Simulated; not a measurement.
# Co3Sn2S2 (R-3m): equation of state, part 2 of 4

Aim: the bulk modulus of Co3Sn2S2 (R-3m) from energies at several volumes around the relaxed one, with shape and atoms relaxed at each.

DFT PBE, scalar-relativistic, plane waves, PAW. Spin polarisation is switched off on purpose; where the compound carries moments, volume, stiffness and gap are then not the real material's.

### 3 At 1.020 of the relaxed volume

The input, input.yaml:

```yaml
crystal:
  lattice:
    - [2.7082138454, 1.5635879926, 4.4198710737]
    - [-2.7082138454, 1.5635879926, 4.4198710737]
    - [0.0, -3.1271759853, 4.4198710737]
  atoms:
    - { symbol: Co, position: [0.0, 0.0, 0.5] }
    - { symbol: Co, position: [0.5, 0.0, 0.0] }
    - { symbol: Co, position: [0.0, 0.5, 0.0] }
    - { symbol: Sn, position: [0.5, 0.5, 0.5] }
    - { symbol: Sn, position: [0.0, 0.0, 0.0] }
    - { symbol: S, position: [0.2805854897, 0.2805854897, 0.2805854897] }
    - { symbol: S, position: [0.7194145103, 0.7194145103, 0.7194145103] }
basis:
  ecutwfc: 420
  ecutrho_ratio: 4
kpoints:
  mp_grid: { grid: [8, 8, 8] }
hamiltonian:
  xc: pbe
scf:
  occupations: { method: gaussian, width: 0.05 }
output:
  forces: true
  stress: true
  eigenvalues: true
relax:
  f_tol: 0.01
  max_steps: 40
  cell: { stress_tol: 0.1, fix: [volume] }
```

The run is started by

```console
$ dft run input.yaml --threads 1 --pin off --max-ram 2560MiB --backend cpu --events-out ev --progress --plain --runs-dir out
```

Log:

```text
Warning: RAYON_NUM_THREADS=1 ignored (pool sized by the plan → 1); use --threads N
Engine: dft, x86_64-unknown-linux-gnu
Pseudopotentials: kind: paw
Pseudopotential: Co, paw, valence charge 17, recommended cutoff 420 eV (normal), Co.paw
Pseudopotential: Sn, paw, valence charge 14, recommended cutoff 420 eV (normal), Sn.paw
Pseudopotential: S, paw, valence charge 6, recommended cutoff 420 eV (normal), S.paw
Functional definition: PBE
  parameter kappa = 0.804
  parameter beta = 0.06672455060314922
  exchange = pbe_x(kappa = kappa, mu = beta*pi^2/3)
  correlation = pbe_c(beta = beta)
Crystal: 7 atoms, lattice volume = 112.296 Å³
Basis set: ecut = 420 eV, 2133 PW (Γ), exchange–correlation on 80×80×80 points (8 copies of the dense FFT grid, shifted against one another)
Bands: 55, of which v1, the nominal top of the filled ones, is band 46 counted from 1 (45 counted from 0)
Symmetry: 12 space group operations
Space group: R-3m (ITA 166), of the structure as read, at distance tolerance 4.8e-5 Å
k-points: 65 of 512
Non-local potential: Co, projectors of the file, l = 0: 3, l = 1: 2, l = 2: 3, l = 3: 1
Non-local potential: Sn, projectors of the file, l = 0: 2, l = 1: 2, l = 2: 2, l = 3: 2
Non-local potential: S, projectors of the file, l = 0: 2, l = 1: 2, l = 2: 2
PAW form: soft (Blöchl's): semilocal exchange-correlation on the pseudo side does not see the compensation charge
PAW one-centre angular grid: Co, 590 points (default); XC on 64 Gauss nodes
PAW one-centre angular grid: Sn, 590 points (default); XC on 64 Gauss nodes
PAW one-centre angular grid: S, 110 points (default); XC on 64 Gauss nodes
Initial density: superposition of atomic densities (neutral atoms: chi_scale 0, normalization atom), corrected by the library's trained network
Initial wavefunctions: pseudopotential atomic-orbital guess
Functional: x = pbe(κ = 0.804, μ = 0.2195149727645171), c = pbe(β = 0.06672455060314922)
SCF iter   1: F=—  HF=-29233.339611 eV  |F-HF|=—  |Δ(HF+E_count)|=         —  Δρ=3.44e-3  dr2=5.54e-3  ethr=1.77e-3  ⟨swp⟩=6.6  Hψ=13624  notcnv=0  defer=9
preconditioner: auto → Kerker (q_TF=auto, 2.634 Å⁻¹)  [metal: Δε(μ)=0.015 eV  Ē_g=12.094 eV  σ=0.050 eV  W_gap=0.17  n_scr=26 (ndim 8)  ℏωp=28.7 eV  f_vac=0.000  D(μ)=8.56/eV (n_scr^D=112)]
SCF iter   2: F=—  HF=-29233.337766 eV  |F-HF|=—  |Δ(HF+E_count)|=   1.85e-3  Δρ=1.62e-3  dr2=2.23e-3  ethr=6.08e-6  ⟨swp⟩=2.0  Hψ=5737  notcnv=0  defer=63
SCF iter   3: F=—  HF=-29233.337950 eV  |F-HF|=—  |Δ(HF+E_count)|=   1.85e-4  Δρ=5.56e-4  dr2=4.90e-4  ethr=2.45e-6  ⟨swp⟩=2.0  Hψ=4730  notcnv=0  defer=63
SCF iter   4: F=—  HF=-29233.337895 eV  |F-HF|=—  |Δ(HF+E_count)|=   5.51e-5  Δρ=1.82e-4  dr2=7.98e-5  ethr=5.38e-7  ⟨swp⟩=1.6  Hψ=3830  notcnv=0  defer=63
SCF iter   5: F=—  HF=-29233.337899 eV  |F-HF|=—  |Δ(HF+E_count)|=   3.54e-6  Δρ=1.13e-4  dr2=1.74e-5  ethr=8.77e-8  ⟨swp⟩=2.0  Hψ=4676  notcnv=0  defer=63
SCF iter   6: F=—  HF=-29233.337897 eV  |F-HF|=—  |Δ(HF+E_count)|=   2.22e-6  Δρ=3.85e-5  dr2=1.15e-6  ethr=1.91e-8  ⟨swp⟩=2.5  Hψ=5021  notcnv=0  defer=63
SCF iter   7: F=—  HF=-29233.337896 eV  |F-HF|=—  |Δ(HF+E_count)|=   1.28e-7  Δρ=1.18e-5  dr2=1.07e-7  ethr=1.27e-9  ⟨swp⟩=2.8  Hψ=6055  notcnv=0  defer=63
SCF iter   8: F=-29233.337896 eV  HF=-29233.337896 eV  |F-HF|=2.02e-8  |Δ(HF+E_count)|=   2.86e-8  Δρ=6.66e-6  dr2=3.46e-8  ethr=1.10e-10  ⟨swp⟩=8.7  Hψ=14852  notcnv=0
SCF 1 converged in 8 iterations: F = -29233.337896 eV  dr2 = 3.46e-8
relax step   1: F+E_penalty+E_count = -29233.33789640 eV  Δ(F+E_penalty+E_count) = +0.000e0 eV  max|allowed force component| = 2.407e-1 eV/Å  Δτ_max = 0.0000 Å  P = -2.394 GPa  Ω = 112.296 Å³  fix = [volume]  reactions: volume -2.394 GPa  (8 SCF iters, dr2 threshold 1.00e-7 eV, accepted)
Basis set: ecut = 420 eV, 2139 PW (Γ), exchange–correlation on 80×80×80 points (8 copies of the dense FFT grid, shifted against one another)
Initial density: handed on by an earlier stage of this run
Initial wavefunctions: those handed on with the density
iter 1 solved again at ethr=1.88e-7 eV; its pass at ethr=3.10e-3 eV (dr2=1.71e-4 eV) is discarded
SCF iter   1: F=—  HF=-29233.340628 eV  |F-HF|=—  |Δ(HF+E_count)|=         —  Δρ=4.86e-4  dr2=1.81e-4  ethr=1.88e-7  ⟨swp⟩=2.2  Hψ=15268  notcnv=0
preconditioner: auto → Kerker (q_TF=auto, 2.634 Å⁻¹)  [metal: Δε(μ)=0.003 eV  Ē_g=12.107 eV  σ=0.050 eV  W_gap=0.04  n_scr=26 (ndim 8)  ℏωp=28.7 eV  f_vac=0.000  D(μ)=8.71/eV (n_scr^D=112)]
SCF iter   2: F=—  HF=-29233.340607 eV  |F-HF|=—  |Δ(HF+E_count)|=   2.07e-5  Δρ=2.83e-4  dr2=7.17e-5  ethr=1.88e-7  ⟨swp⟩=1.0  Hψ=3575  notcnv=0
SCF iter   3: F=—  HF=-29233.340593 eV  |F-HF|=—  |Δ(HF+E_count)|=   1.46e-5  Δρ=6.30e-5  dr2=4.55e-6  ethr=7.87e-8  ⟨swp⟩=2.0  Hψ=4482  notcnv=0
iter 4 did not close the SCF: its close was put off for the readings that it lacked (scf_convergence_deferred on its scf_iter line)
SCF iter   4: F=-29233.340591 eV  HF=-29233.340592 eV  |F-HF|=4.26e-7  |Δ(HF+E_count)|=   1.05e-6  Δρ=2.30e-5  dr2=6.28e-7  ethr=5.00e-9  ⟨swp⟩=2.4  Hψ=4833  notcnv=0
iter 5 did not close the SCF: its close was put off for the readings that it lacked (scf_convergence_deferred on its scf_iter line)
SCF iter   5: F=-29233.340591 eV  HF=-29233.340592 eV  |F-HF|=8.61e-8  |Δ(HF+E_count)|=   1.26e-7  Δρ=8.47e-6  dr2=1.16e-7  ethr=6.90e-10  ⟨swp⟩=2.2  Hψ=5002  notcnv=0
SCF iter   6: F=-29233.340592 eV  HF=-29233.340592 eV  |F-HF|=1.68e-8  |Δ(HF+E_count)|=   3.78e-8  Δρ=3.78e-6  dr2=1.77e-8  ethr=1.27e-10  ⟨swp⟩=2.0  Hψ=11386  notcnv=0
SCF 2 converged in 6 iterations: F = -29233.340592 eV  dr2 = 1.77e-8
relax step   2: F+E_penalty+E_count = -29233.34059151 eV  Δ(F+E_penalty+E_count) = -2.695e-3 eV  max|allowed force component| = 8.786e-2 eV/Å  Δτ_max = 0.0090 Å  P = -2.105 GPa  Ω = 112.296 Å³  energy of the carried Pulay correction = -9.189e-18 eV  fix = [volume]  reactions: volume -2.105 GPa  (6 SCF iters, dr2 threshold 7.00e-7 eV, accepted)
iter 1 solved again at ethr=5.81e-8 eV; its pass at ethr=3.10e-3 eV (dr2=5.28e-5 eV) is discarded
SCF iter   1: F=—  HF=-29233.341141 eV  |F-HF|=—  |Δ(HF+E_count)|=         —  Δρ=2.89e-4  dr2=6.76e-5  ethr=5.81e-8  ⟨swp⟩=3.0  Hψ=15621  notcnv=0
preconditioner: auto → Kerker (q_TF=auto, 2.634 Å⁻¹)  [metal: Δε(μ)=0.007 eV  Ē_g=12.113 eV  σ=0.050 eV  W_gap=0.07  n_scr=26 (ndim 8)  ℏωp=28.7 eV  f_vac=0.000  D(μ)=8.74/eV (n_scr^D=112)]
SCF iter   2: F=—  HF=-29233.341134 eV  |F-HF|=—  |Δ(HF+E_count)|=   7.06e-6  Δρ=1.63e-4  dr2=2.63e-5  ethr=5.81e-8  ⟨swp⟩=1.0  Hψ=3575  notcnv=0
SCF iter   3: F=—  HF=-29233.341127 eV  |F-HF|=—  |Δ(HF+E_count)|=   7.04e-6  Δρ=2.97e-5  dr2=1.58e-6  ethr=2.89e-8  ⟨swp⟩=2.4  Hψ=4693  notcnv=0
iter 4 did not close the SCF: its close was put off for the readings that it lacked (scf_convergence_deferred on its scf_iter line)
SCF iter   4: F=-29233.341127 eV  HF=-29233.341127 eV  |F-HF|=1.45e-7  |Δ(HF+E_count)|=   4.39e-7  Δρ=1.14e-5  dr2=1.97e-7  ethr=1.73e-9  ⟨swp⟩=2.2  Hψ=4361  notcnv=0
iter 5 did not close the SCF: its close was put off for the readings that it lacked (scf_convergence_deferred on its scf_iter line)
SCF iter   5: F=-29233.341127 eV  HF=-29233.341127 eV  |F-HF|=1.96e-8  |Δ(HF+E_count)|=   5.01e-8  Δρ=4.88e-6  dr2=2.52e-8  ethr=2.17e-10  ⟨swp⟩=2.0  Hψ=4660  notcnv=0
SCF iter   6: F=-29233.341127 eV  HF=-29233.341127 eV  |F-HF|=2.38e-9  |Δ(HF+E_count)|=   5.86e-9  Δρ=2.17e-6  dr2=3.11e-9  ethr=2.77e-11  ⟨swp⟩=1.8  Hψ=10861  notcnv=0
SCF 3 converged in 6 iterations: F = -29233.341127 eV  dr2 = 3.11e-9
relax step   3: F+E_penalty+E_count = -29233.34112665 eV  Δ(F+E_penalty+E_count) = -5.351e-4 eV  max|allowed force component| = 3.594e-3 eV/Å  Δτ_max = 0.0044 Å  P = -1.941 GPa  Ω = 112.296 Å³  energy of the carried Pulay correction = +1.654e-16 eV  fix = [volume]  reactions: volume -1.941 GPa  (6 SCF iters, dr2 threshold 4.82e-7 eV, accepted)
Initial wavefunctions: pseudopotential atomic-orbital guess (no wavefunctions were taken with the density)
iter 1 solved again at ethr=3.09e-7 eV; its pass at ethr=3.10e-3 eV (dr2=2.81e-4 eV) is discarded
SCF iter   1: F=—  HF=-29233.341111 eV  |F-HF|=—  |Δ(HF+E_count)|=         —  Δρ=2.39e-6  dr2=3.89e-9  ethr=3.09e-7  ⟨swp⟩=3.0  Hψ=22800  notcnv=0
eigensolver tolerance schedule: the retry pair's looser diagonalisation over-reported the residual by 72399.65 of it (diagonalisation noise at an unbounded share of the residual, at the tolerance the schedule requests for it); recorded, not acted on — ethr = c·dr2/N_el stays at c = 1.0e-1
preconditioner: auto → Kerker (q_TF=auto, 2.634 Å⁻¹)  [metal: Δε(μ)=0.007 eV  Ē_g=12.113 eV  σ=0.050 eV  W_gap=0.08  n_scr=26 (ndim 8)  ℏωp=28.7 eV  f_vac=0.000  D(μ)=8.73/eV (n_scr^D=112)]
SCF iter   2: F=—  HF=-29233.341113 eV  |F-HF|=—  |Δ(HF+E_count)|=   1.85e-6  Δρ=9.46e-7  dr2=1.20e-9  ethr=4.27e-12  ⟨swp⟩=3.6  Hψ=9559  notcnv=0
SCF iter   3: F=—  HF=-29233.341113 eV  |F-HF|=—  |Δ(HF+E_count)|=  1.13e-10  Δρ=5.65e-7  dr2=4.80e-10  ethr=1.32e-12  ⟨swp⟩=1.0  Hψ=3577  notcnv=0
iter 4 did not close the SCF: its close was put off for the readings that it lacked (scf_convergence_deferred on its scf_iter line)
SCF iter   4: F=-29233.341113 eV  HF=-29233.341113 eV  |F-HF|=7.28e-11  |Δ(HF+E_count)|=  8.73e-11  Δρ=2.68e-7  dr2=1.17e-10  ethr=1.00e-12  ⟨swp⟩=1.0  Hψ=3577  notcnv=0
iter 5 did not close the SCF: its close was put off for the readings that it lacked (scf_convergence_deferred on its scf_iter line)
SCF iter   5: F=-29233.341113 eV  HF=-29233.341113 eV  |F-HF|=2.55e-11  |Δ(HF+E_count)|=  1.09e-11  Δρ=9.19e-8  dr2=2.46e-11  ethr=1.00e-12  ⟨swp⟩=1.0  Hψ=3575  notcnv=0
iter 6 did not close the SCF: its close was put off for the readings that it lacked (scf_convergence_deferred on its scf_iter line)
SCF iter   6: F=-29233.341113 eV  HF=-29233.341113 eV  |F-HF|=1.82e-11  |Δ(HF+E_count)|=  3.64e-12  Δρ=6.00e-8  dr2=2.57e-12  ethr=1.00e-12  ⟨swp⟩=1.0  Hψ=3575  notcnv=0
iter 7 did not close the SCF: its close was put off for the readings that it lacked (scf_convergence_deferred on its scf_iter line)
SCF iter   7: F=-29233.341113 eV  HF=-29233.341113 eV  |F-HF|=7.28e-12  |Δ(HF+E_count)|=  1.09e-11  Δρ=1.29e-8  dr2=1.62e-13  ethr=1.00e-12  ⟨swp⟩=1.0  Hψ=3575  notcnv=0
SCF iter   8: F=-29233.341113 eV  HF=-29233.341113 eV  |F-HF|=1.09e-11  |Δ(HF+E_count)|=  1.46e-11  Δρ=4.58e-9  dr2=3.11e-14  ethr=1.00e-12  ⟨swp⟩=1.0  Hψ=7411  notcnv=0
SCF 4 converged in 8 iterations: F = -29233.341113 eV  dr2 = 3.11e-14
relax step   4: F+E_penalty+E_count = -29233.34111290 eV  Δ(F+E_penalty+E_count) = +1.375e-5 eV  max|allowed force component| = 3.589e-3 eV/Å  Δτ_max = 0.0000 Å  P = -1.941 GPa  Ω = 112.296 Å³  fix = [volume]  reactions: volume -1.941 GPa  stress off target by 6.12e-2 GPa on what of the cell is left free  SCF on the basis re-selected at this cell (its energy is not comparable with the rows above)  (8 SCF iters)
basis re-selected at this cell: Δ(F+E_penalty+E_count) = +1.375e-5 eV, ΔP = +0.000 GPa vs the last step (what re-selecting the basis moved, of the pressure what is left beyond the Pulay correction that the steps carried, after the strain that the cell walked since its last selection, with what the two solves' SCF thresholds leave and, on support functions, any second-order correction that the steps lacked; it is no measure of the basis error at this ecutwfc). This SCF's stress stands 6.12e-2 GPa from its target on what of the cell is left free (relax.cell.stress_tol is 1.00e-1 GPa) and its largest allowed force component is 3.59e-3 eV/Å (relax.f_tol is 1.00e-2 eV/Å): within both
SCF converged after 8 iterations
Free energy (F): -29233.341113 eV
Harris-Foulkes:  -29233.341113 eV  (|F-HF|=1.09e-11)
Internal energy: -29233.330202 eV  (E = F + TS)
E sigma→0 (E₀):  -29233.335658 eV
Entropy (-TS):   -0.010911 eV (-1.559 meV/atom)
Fermi energy:    13.558461 eV
--- Per-component energies (eV) ---
  E_band       = -1011.423445
  E_kinetic    = 1955.960117
  E_local      = -13620.958738  (includes V_loc(G=0)·N_el)
  E_nonlocal   = 1368.061380
  E_hartree    = 6237.683642
  E_xc         = -1436.613954
  E_vxc        = -983.603998  (∫ρ·V_xc dr)
  E_paw        = -14030.383122  (= ΣΔE_a)
  E_vpaw       = -2206.249750  (= ΣTr[D̂ρ^β])
  E_aug_tail   = 0.000260  (compensation charges beyond the density's cutoff)
  E_ewald      = -9707.079787
  E_smearing   = -0.010911  (= −TS)
  E_closure    = 0.000000  (closes the sum)
  Σ components = -29233.341113   (vs F -29233.341113, Δ=0.00e0)
--- Forces (eV/Å), atoms counted from 1 ---
  atom   1  Co     0.00000000     0.00000000     0.00000000
  atom   2  Co     0.00000000     0.00000000    -0.00000000
  atom   3  Co     0.00000000     0.00000000    -0.00000000
  atom   4  Sn     0.00000000     0.00000000    -0.00000000
  atom   5  Sn     0.00000000    -0.00000000    -0.00000000
  atom   6  S     -0.00000000     0.00000000    -0.00358946
  atom   7  S      0.00000000    -0.00000000     0.00358946
  max |Σ_I F_I| component: 2.31e-18 eV/Å
--- Stress (GPa, compression-positive) ---
       -1.910127       0.000000      -0.000000
        0.000000      -1.910127       0.000000
       -0.000000       0.000000      -2.001990
  P = ⅓ Tr σ = -1.9407 GPa (-19.407 kbar)
--- Band table (eV; the first three rows and the last of 65) ---
  k-point 0: bands = ["-81.2735", "-81.2639", "-81.2639", "-44.9758", "-44.9176", "-44.9176", "-44.4683", "-44.4345", "-44.4345", "-44.3899", "-44.3899", "-44.3631", "-8.1919", "-8.1919", "-8.1645", "-8.1189", "-8.1189", "-8.0719", "-8.0719", "-8.0651", "-7.9882", "-7.9882", "-1.5119", "0.2178", "5.1332", "6.9243", "7.4310", "7.5961", "7.5961", "8.8765", "9.6061", "9.6061", "10.8003", "10.9446", "10.9446", "11.0518", "11.0518", "11.4768", "11.8200", "11.8200", "12.2207", "12.2207", "12.6594", "12.7541", "12.7541", "13.4989", "13.7387", "13.7728", "13.7728", "14.2241", "16.7768", "16.7768", "17.3602", "17.3602", "17.4329"]
  k-point 1: bands = ["-81.2731", "-81.2643", "-81.2640", "-44.9738", "-44.9194", "-44.9175", "-44.4670", "-44.4351", "-44.4337", "-44.3909", "-44.3897", "-44.3643", "-8.1914", "-8.1911", "-8.1636", "-8.1172", "-8.1167", "-8.0734", "-8.0732", "-8.0650", "-7.9886", "-7.9879", "-1.4455", "0.1582", "5.1042", "6.7283", "7.4310", "7.6134", "7.6196", "8.8467", "9.4374", "9.7098", "10.6968", "10.8311", "10.8510", "11.1121", "11.1639", "11.5967", "11.8327", "11.8892", "12.2629", "12.3352", "12.6545", "12.7806", "12.7824", "13.5365", "13.7319", "13.8334", "14.1066", "14.3186", "16.4637", "16.5895", "17.1890", "17.7842", "17.8829"]
  k-point 2: bands = ["-81.2723", "-81.2652", "-81.2640", "-44.9681", "-44.9246", "-44.9174", "-44.4635", "-44.4369", "-44.4317", "-44.3933", "-44.3888", "-44.3674", "-8.1900", "-8.1890", "-8.1614", "-8.1123", "-8.1107", "-8.0776", "-8.0770", "-8.0646", "-7.9897", "-7.9870", "-1.2548", "-0.0163", "5.0480", "6.1875", "7.4337", "7.7028", "7.9629", "8.6861", "9.0388", "9.8279", "10.5450", "10.7142", "10.7771", "11.0843", "11.3081", "11.7610", "11.9283", "12.0059", "12.3570", "12.5366", "12.6295", "12.7879", "12.8492", "13.6578", "13.6805", "14.0500", "14.4046", "15.1020", "16.0910", "16.3181", "17.0510", "18.6452", "18.7686"]
  k-point 64: bands = ["-81.2735", "-81.2640", "-81.2640", "-44.9759", "-44.9176", "-44.9176", "-44.4686", "-44.4345", "-44.4345", "-44.3900", "-44.3900", "-44.3631", "-8.1856", "-8.1856", "-8.1632", "-8.0932", "-8.0932", "-8.0875", "-8.0875", "-8.0618", "-7.9945", "-7.9945", "-0.6633", "-0.5601", "4.5348", "5.8421", "7.8415", "7.8415", "8.4852", "8.4852", "8.7626", "9.5686", "9.7905", "10.7060", "10.7060", "11.1106", "11.1106", "11.5369", "12.2849", "12.2849", "12.6323", "12.7186", "12.7186", "13.1369", "13.1369", "13.4971", "13.9502", "13.9502", "14.8914", "15.9346", "16.9508", "16.9508", "17.4248", "19.5213", "19.6116"]
--- Relaxed structure (3 steps of the walk, 3 accepted, 1 SCFs on fresh bases) ---
  F+E_penalty+E_count = -29233.34111290 eV   max|allowed force component| = 3.589e-3 eV/Å   (the final SCF, on the basis selected at the relaxed cell)
  cell:  # Å, volume = 112.2965 Å³
    - [2.707645029079894, 1.5632595863925551, 4.421728302943841]
    - [-2.707645029079894, 1.5632595863925551, 4.421728302943841]
    - [3.247995621813074e-33, -3.1265191728351316, 4.421728302926156]
  atoms:
    - { symbol: Co, position: [-2.7755575615628914e-17, -2.7755575615628914e-17, 0.5] }
    - { symbol: Co, position: [0.5, 0.0, 0.0] }
    - { symbol: Co, position: [0.0, 0.5, 0.0] }
    - { symbol: Sn, position: [0.5, 0.5, 0.5] }
    - { symbol: Sn, position: [-1.441533770522218e-31, -1.4417179060143334e-31, 2.8830338048146976e-31] }
    - { symbol: S, position: [0.2795772422175184, 0.2795772422175184, 0.27957724221751834] }
    - { symbol: S, position: [0.7204227577824818, 0.7204227577824818, 0.7204227577824818] }
```

It took 48 s on 1 thread of AMD EPYC 9R14 (Zen 4), shared host; peak memory 0.67 GiB.

How the relaxation went:

```csv
step,energy from step 1 (meV/atom),largest force component (eV/Å),pressure (GPa),volume (Å³/atom)
1,0.0,0.241,-2.39,16.042
2,-0.4,0.088,-2.10,16.042
3,-0.5,0.004,-1.94,16.042
4,-0.5,0.004,-1.94,16.042
```

Step 1 is the start. Step 4 repeats the geometry before it on a plane-wave basis chosen anew for the final cell, which leaves the energy as it was.

This gives: volume 16.042 Å³/atom, pressure -1.94 GPa, no gap.

(Continued in part 3 of 4.)
